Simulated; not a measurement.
# FH₃NO₂Ta: single points with varied inputs

Aim: run FH₃NO₂Ta under a spread of inputs, and see what each costs and gives.

Program: an electronic-structure code, Gaussian basis. Level of theory: the settings change from run to run. These are calculated values, not measurements.

1 further run of the same task is left out (for a known fault of the program).

## (1) The molecule

An earlier PBE0-D4 in a triple-zeta def2 set relaxation fixed the geometry. Ta takes a core potential in def2 sets; no spin-orbit term is included.

SMILES `[NH2][Ta](=[O])([OH])[F]`, 8 atoms, charge 0, spin multiplicity 1.

Atoms are counted from 1 here; the program's logs count them from 0.

Bond lengths: N1–Ta2 1.971 Å, N1–H6 1.009 Å, N1–H7 1.010 Å, Ta2–O3 1.717 Å, Ta2–O4 1.905 Å, Ta2–F5 1.891 Å, O4–H8 0.957 Å. Angles: Ta2–N1–H6 124.4°, Ta2–N1–H7 125.0°, H6–N1–H7 110.5°, N1–Ta2–O3 104.8°, N1–Ta2–O4 110.3°, N1–Ta2–F5 111.1°, O3–Ta2–O4 111.0°, O3–Ta2–F5 110.4°, O4–Ta2–F5 109.3°, Ta2–O4–H8 131.2°.

## (2) revPBE0/ANO-RCC-VTZP

Options: charge -1, multiplicity 2, D4 dispersion.

in.yaml

```yaml
crystal:
  periodic: [false, false, false]
  atoms:
    - {symbol: N, position_ang: [-0.646597, 1.185426, 0.588464]}
    - {symbol: Ta, position_ang: [0.558913, -0.253308, -0.014140]}
    - {symbol: O, position_ang: [0.775164, -1.249907, 1.367387]}
    - {symbol: O, position_ang: [-0.240359, -1.229919, -1.440768]}
    - {symbol: F, position_ang: [2.220130, 0.446181, -0.587209]}
    - {symbol: H, position_ang: [-0.982264, 1.289784, 1.533825]}
    - {symbol: H, position_ang: [-1.050597, 1.891442, -0.010191]}
    - {symbol: H, position_ang: [-0.542292, -2.136698, -1.493267]}
basis:
  gaussian: {orbitals: ANO-RCC-VTZP}
total_charge: -1
magnetization: {spin_polarized: true, initial_magnetization: 1}
hamiltonian: {xc: {name: revPBE0}, dispersion: d4}
output: {forces: true}
```

Started as:

```
$ dft run in.yaml --threads 2 --pin off --events-out ev --progress --plain --max-ram 22528MiB --backend cpu
```

Standard output:

```text
Functional definition: revPBE0
  name "revPBE0"
  cite "Zhang & Yang, Phys. Rev. Lett. 80, 890 (1998) doi:10.1103/PhysRevLett.80.890"
  cite "Adamo & Barone, J. Chem. Phys. 110, 6158 (1999) doi:10.1063/1.478522"
  cite "Perdew, Burke & Ernzerhof, Phys. Rev. Lett. 77, 3865 (1996) doi:10.1103/PhysRevLett.77.3865"
  parameter a = 0.25
  parameter kappa = 1.245
  parameter beta = 0.06672455060314922
  exchange = (1 - a)*pbe_x(kappa = kappa, mu = beta*pi^2/3) + a*exact_x
  correlation = pbe_c(beta = beta)
2286 factors; their error is unknown
mean field evaluation 1: about -433038.8093 eV, gradient 6.7e1 eV
mean field evaluation 2: about -432889.2156 eV, gradient 2.4e2 eV
mean field evaluation 4: about -433050.8715 eV, gradient 2.0e1 eV
mean field evaluation 8: about -433052.1175 eV, gradient 3.7e-1 eV
mean field evaluation 16: about -433052.8385 eV, gradient 7.7e-3 eV
mean field evaluation 32: about -433052.8385 eV, gradient 1.1e-5 eV
mean field -433052.83849496 eV, -15914.3982809332 hartree, gradient 1.1e-5 eV, S^2 0.750242; 8 other end points of the search recorded, 0 dependent functions left out
the calculation of the forces begins
reference -433052.83854622 eV, -15914.3982828171 hartree; 55, 54 occupied and 211, 212 virtual orbitals, 2286 factors
Total energy: -433053.24493215 eV, -15914.4132172242 hartree
Relativity: scalar
Atom 0 at    -0.646597     1.185426     0.588464 Å, force     0.472836    -0.304425     0.011484 eV/Å
Atom 1 at     0.558913    -0.253308    -0.014140 Å, force    -0.898176    -0.091670    -0.212017 eV/Å
Atom 2 at     0.775164    -1.249907     1.367387 Å, force     0.117244     0.019667     0.046316 eV/Å
Atom 3 at    -0.240359    -1.229919    -1.440768 Å, force     0.427387     0.648870     0.201385 eV/Å
Atom 4 at     2.220130     0.446181    -0.587209 Å, force     0.223240     0.059547    -0.033435 eV/Å
Atom 5 at    -0.982264     1.289784     1.533825 Å, force    -0.081468     0.020029     0.127817 eV/Å
Atom 6 at    -1.050597     1.891442    -0.010191 Å, force    -0.099336     0.079244    -0.164101 eV/Å
Atom 7 at    -0.542292    -2.136698    -1.493267 Å, force    -0.161727    -0.431262     0.022550 eV/Å
Dipole moment:     0.770844     0.157788     0.289954 e Å
```

It took 89 s on 2 threads of AMD EPYC 7R13, shared host; peak memory 2.2 GiB.

Largest force 0.927 eV/Å, ⟨S²⟩ 0.750.

## (3) PBE0/def2-TZVPD

Set apart from the defaults: coordinates scaled by 0.92.

in.yaml

```yaml
crystal:
  periodic: [false, false, false]
  atoms:
    - {symbol: N, position_ang: [-0.594870, 1.090592, 0.541387]}
    - {symbol: Ta, position_ang: [0.514200, -0.233044, -0.013008]}
    - {symbol: O, position_ang: [0.713151, -1.149915, 1.257996]}
    - {symbol: O, position_ang: [-0.221130, -1.131525, -1.325507]}
    - {symbol: F, position_ang: [2.042519, 0.410486, -0.540232]}
    - {symbol: H, position_ang: [-0.903683, 1.186601, 1.411119]}
    - {symbol: H, position_ang: [-0.966549, 1.740127, -0.009376]}
    - {symbol: H, position_ang: [-0.498908, -1.965762, -1.373806]}
basis:
  gaussian: {orbitals: def2-TZVPD}
hamiltonian: {xc: {name: PBE0}}
output: {forces: true}
```

Same command.

Standard output:

```text
Functional definition: PBE0
  name "PBE0"
  cite "Adamo & Barone, J. Chem. Phys. 110, 6158 (1999) doi:10.1063/1.478522"
  cite "Perdew, Burke & Ernzerhof, Phys. Rev. Lett. 77, 3865 (1996) doi:10.1103/PhysRevLett.77.3865"
  parent pbe
  parameter a = 0.25
  parameter kappa = 0.804
  parameter beta = 0.06672455060314922
  exchange = (1 - a)*pbe_x(kappa = kappa, mu = beta*pi^2/3) + a*exact_x
  correlation = pbe_c(beta = beta)
1332 factors; their error is unknown
mean field evaluation 1: about -9882.1120 eV, gradient 1.1e2 eV
mean field evaluation 2: about -9834.1748 eV, gradient 1.9e2 eV
mean field evaluation 4: about -9899.7957 eV, gradient 1.4e1 eV
mean field evaluation 8: about -9900.1194 eV, gradient 5.7e-2 eV
mean field evaluation 16: about -9900.1583 eV, gradient 1.4e-4 eV
mean field -9900.15830654 eV, -363.8241071969 hartree, gradient 2.1e-5 eV, S^2 0.000000; 0 other end points of the search recorded, 0 dependent functions left out
the calculation of the forces begins
reference -9900.15835484 eV, -363.8241089719 hartree; 24, 24 occupied and 203, 203 virtual orbitals, 1332 factors
Total energy: -9900.15835484 eV, -363.8241089719 hartree
Atom 0 at    -0.594870     1.090592     0.541387 Å, force    -0.670343     1.062699     0.419578 eV/Å
Atom 1 at     0.514200    -0.233044    -0.013008 Å, force    -0.400292     3.590663    -4.201493 eV/Å
Atom 2 at     0.713151    -1.149915     1.257996 Å, force     1.543725    -7.110035     9.748690 eV/Å
Atom 3 at    -0.221130    -1.131525    -1.325507 Å, force    -1.442150     0.955566    -4.898287 eV/Å
Atom 4 at     2.042519     0.410486    -0.540232 Å, force     6.371048     2.646551    -2.119671 eV/Å
Atom 5 at    -0.903683     1.186601     1.411119 Å, force    -1.643659     0.571392     4.516751 eV/Å
Atom 6 at    -0.966549     1.740127    -0.009376 Å, force    -1.937567     3.393225    -2.803233 eV/Å
Atom 7 at    -0.498908    -1.965762    -1.373806 Å, force    -1.820763    -5.110062    -0.662335 eV/Å
Dipole moment:    -0.511204     0.184064    -0.265696 e Å
```

Wall time 5 s (2 threads of AMD EPYC 7R13, shared host); peak memory 0.63 GiB.

Largest force 12.164 eV/Å, dipole 2.91 D.

## (4) wPBEh/def2-mTZVPP

Options: atoms shaken by 0.15 Å, finite nuclei.

in.yaml

```yaml
crystal:
  periodic: [false, false, false]
  atoms:
    - {symbol: N, position_ang: [-0.623966, 1.225103, 0.634322]}
    - {symbol: Ta, position_ang: [0.478578, -0.073893, 0.004473]}
    - {symbol: O, position_ang: [0.732308, -1.144121, 1.365505]}
    - {symbol: O, position_ang: [-0.456717, -1.142210, -1.462357]}
    - {symbol: F, position_ang: [2.201709, 0.562296, -0.583790]}
    - {symbol: H, position_ang: [-1.147771, 1.327134, 1.593001]}
    - {symbol: H, position_ang: [-1.290245, 1.954988, 0.308117]}
    - {symbol: H, position_ang: [-0.679386, -2.174570, -1.392637]}
basis:
  gaussian: {orbitals: def2-mTZVPP, nuclear_model: gaussian}
hamiltonian: {xc: {name: wPBEh}}
output: {forces: true}
```

Launched as before.

Standard output:

```text
Functional definition: wPBEh
  name "wPBEh"
  cite "Heyd, Scuseria & Ernzerhof, J. Chem. Phys. 118, 8207 (2003) doi:10.1063/1.1564060"
  cite "Krukau, Vydrov, Izmaylov & Scuseria, J. Chem. Phys. 125, 224106 (2006) doi:10.1063/1.2404663"
  cite "Heyd & Scuseria, J. Chem. Phys. 120, 7274 (2004) doi:10.1063/1.1668634"
  cite "Ernzerhof & Perdew, J. Chem. Phys. 109, 3313 (1998) doi:10.1063/1.476928"
  cite "Perdew, Burke & Ernzerhof, Phys. Rev. Lett. 77, 3865 (1996) doi:10.1103/PhysRevLett.77.3865"
  parent pbe
  parameter a = 0.25
  parameter omega = 0.11/bohr
  exchange = wpbe_x - a*pbe_x_sr(omega) + a*exact_x_sr(omega)
  correlation = pbe_c
1204 factors; their error is unknown
104 factors; integrals over basis functions are off by at most 2.6e-7 eV
mean field evaluation 1: about -9881.5185 eV, gradient 1.1e2 eV
mean field evaluation 2: about -9713.5630 eV, gradient 2.9e2 eV
mean field evaluation 4: about -9899.4943 eV, gradient 3.4e1 eV
mean field evaluation 8: about -9901.4341 eV, gradient 7.2e-1 eV
mean field evaluation 16: about -9901.4686 eV, gradient 2.1e-3 eV
mean field -9901.46857166 eV, -363.8722585521 hartree, gradient 4.9e-5 eV, S^2 0.000000; 0 other end points of the search recorded, 0 dependent functions left out
the calculation of the forces begins
reference -9901.46860550 eV, -363.8722597957 hartree; 24, 24 occupied and 123, 123 virtual orbitals, 1204 factors
Total energy: -9901.46860550 eV, -363.8722597957 hartree
Atom 0 at    -0.623966     1.225103     0.634322 Å, force    -6.472142     5.576877     4.633694 eV/Å
Atom 1 at     0.478578    -0.073893     0.004473 Å, force     2.884430    -6.200123    -2.563188 eV/Å
Atom 2 at     0.732308    -1.144121     1.365505 Å, force    -0.234201     0.977755    -0.903497 eV/Å
Atom 3 at    -0.456717    -1.142210    -1.462357 Å, force     0.130695    -2.300872     1.563467 eV/Å
Atom 4 at     2.201709     0.562296    -0.583790 Å, force    -0.630129     0.022936     0.153815 eV/Å
Atom 5 at    -1.147771     1.327134     1.593001 Å, force     2.147994    -1.300214    -1.441257 eV/Å
Atom 6 at    -1.290245     1.954988     0.308117 Å, force     1.274055    -0.549121    -1.386121 eV/Å
Atom 7 at    -0.679386    -2.174570    -1.392637 Å, force     0.899298     3.772762    -0.056912 eV/Å
Dipole moment:    -0.768409     0.442085    -0.009018 e Å
```

Wall time 3 s (2 threads of AMD EPYC 7R13, shared host); peak memory 0.36 GiB.

Largest force 9.719 eV/Å, dipole 4.26 D.

## (5) B97/ANO-RCC-VTZP

Set apart from the defaults: high accuracy.

in.yaml

```yaml
crystal:
  periodic: [false, false, false]
  atoms:
    - {symbol: N, position_ang: [-0.646597, 1.185426, 0.588464]}
    - {symbol: Ta, position_ang: [0.558913, -0.253308, -0.014140]}
    - {symbol: O, position_ang: [0.775164, -1.249907, 1.367387]}
    - {symbol: O, position_ang: [-0.240359, -1.229919, -1.440768]}
    - {symbol: F, position_ang: [2.220130, 0.446181, -0.587209]}
    - {symbol: H, position_ang: [-0.982264, 1.289784, 1.533825]}
    - {symbol: H, position_ang: [-1.050597, 1.891442, -0.010191]}
    - {symbol: H, position_ang: [-0.542292, -2.136698, -1.493267]}
basis:
  gaussian: {orbitals: ANO-RCC-VTZP}
hamiltonian: {xc: {name: B97}}
accuracy: high
```

The command is unchanged.

Standard output:

```text
Functional definition: B97
  name "B97"
  cite "Becke, J. Chem. Phys. 107, 8554 (1997) doi:10.1063/1.475007"
  parameter cx = 0.1943
  parameter cx0 = 0.8094
  parameter cx1 = 0.5073
  parameter cx2 = 0.7481
  parameter css0 = 0.1737
  parameter css1 = 2.3487
  parameter css2 = -2.4868
  parameter cos0 = 0.9454
  parameter cos1 = 0.7471
  parameter cos2 = -4.5961
  exchange = spin_sum(e_x_unif_s*poly(b97_u_x, cx0, cx1, cx2)) + cx*exact_x
  correlation = spin_sum(e_c_pw_same_spin*poly(b97_u_same, css0, css1, css2))
      + integral(e_c_pw_opposite_spin*poly(b97_u_opposite, cos0, cos1, cos2))
5087 factors; integrals over basis functions are off by at most 5.7e-9 eV
mean field evaluation 1: about -433032.7708 eV, gradient 1.2e2 eV
mean field evaluation 2: about -432836.6269 eV, gradient 3.7e2 eV
mean field evaluation 4: about -433053.8856 eV, gradient 3.6e1 eV
mean field evaluation 8: about -433055.7489 eV, gradient 5.7e-1 eV
mean field evaluation 16: about -433055.8444 eV, gradient 2.9e-3 eV
mean field -433055.84440307 eV, -15914.5087460187 hartree, gradient 1.1e-8 eV, S^2 0.000000; 0 other end points of the search recorded, 0 dependent functions left out
reference -433055.84440811 eV, -15914.5087462041 hartree; 54, 54 occupied and 212, 212 virtual orbitals, 5087 factors
Total energy: -433055.84440811 eV, -15914.5087462041 hartree
Relativity: scalar
```

It took 4.1 min on 2 threads of AMD EPYC 7R13, shared host; peak memory 3.2 GiB.

(Part 1 of 2 ends here.)
